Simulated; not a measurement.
# EuS3: convergence with k mesh

Input of the first run (k mesh 3 × 3 × 3); the others differ in this setting and in those tied to it:

File input.yaml:

```yaml
crystal:
  lattice:
    - [-1.958231, 1.958231, 5.066036]
    - [1.958231, -1.958231, 5.066036]
    - [1.958231, 1.958231, -5.066036]
  atoms:
    - { symbol: Eu, position: [0.0, 0.0, 0.0], spin: 7.0 }
    - { symbol: S, position: [0.5, 0.5, 0.0] }
    - { symbol: S, position: [0.25, 0.75, 0.5] }
    - { symbol: S, position: [0.75, 0.25, 0.5] }
hamiltonian:
  xc: pbe
  pseudopotentials: { kind: paw }
magnetization:
  spin_polarized: true
kpoints:
  mp_grid: { grid: [3, 3, 3] }
scf:
  occupations: { method: fermi_dirac, width: 0.1 }
output:
  forces: true
  stress: true
  eigenvalues: true
```

Potentials or basis: built-in PAW.

The run is started by

```sh
$ dft run input.yaml --threads 2 --pin off --max-ram 5632MiB --backend cpu --events-out ev --progress --plain --runs-dir out
```

The cell comes from a database or a generator and needn't be the stable form of this composition.

Hardware: 2 threads of Arm Neoverse V2, on a shared host.

**Question.** The values tried are 3 × 3 × 3, 4 × 4 × 4, 5 × 5 × 5, 6 × 6 × 6, 7 × 7 × 7, 9 × 9 × 9, 11 × 11 × 11, 13 × 13 × 13, 16 × 16 × 16, loosest first. From which on does the energy stay within 1 meV/atom of the tightest run that finished?

**Answer.** From 11 × 11 × 11 on.

```
      k mesh  energy less the tightest run, at zero smearing (meV/atom)  pressure (GPa)  absolute moment (μB)  SCF cycles  CPU time (s)  peak memory (GiB)
   3 × 3 × 3                                                      30.32            0.82                  6.93          13           3.1               0.35
   4 × 4 × 4                                                       5.44            0.91                  7.02          15           5.6               0.38
   5 × 5 × 5                                                      -2.94            0.89                  7.00          14           6.9                0.4
   6 × 6 × 6                                                      -1.52            0.78                  6.90          13            10               0.44
   7 × 7 × 7                                                      -0.86            0.79                  6.94          13            13               0.46
   9 × 9 × 9                                                      -1.44            0.82                  6.92          13            23               0.54
11 × 11 × 11                                                       0.72            0.83                  6.93          14            40               0.65
13 × 13 × 13                                                      -0.22            0.83                  6.94          13            59               0.81
16 × 16 × 16                                                       0.00            0.83                  6.94          15           130                1.1
```

Against the tightest run, the pressure stays within 0.1 GPa from 3 × 3 × 3 on; the absolute moment stays within 0.02 μB from 7 × 7 × 7 on. Meshes of other sizes hit other points, so gaps and Fermi surfaces needn't settle smoothly. The tightest run that finished is the yardstick and may itself not be fully converged.

Caveat, for the tightest run too: spin-orbit coupling is left out, which moves the levels of the heavy elements; a cell with one magnetic atom can't hold antiferromagnetic order, which such compounds often take; without U or exact exchange the f levels are misplaced, which can close gaps and shift moments and volumes. The state reached can hang on the start; a lower one may exist.
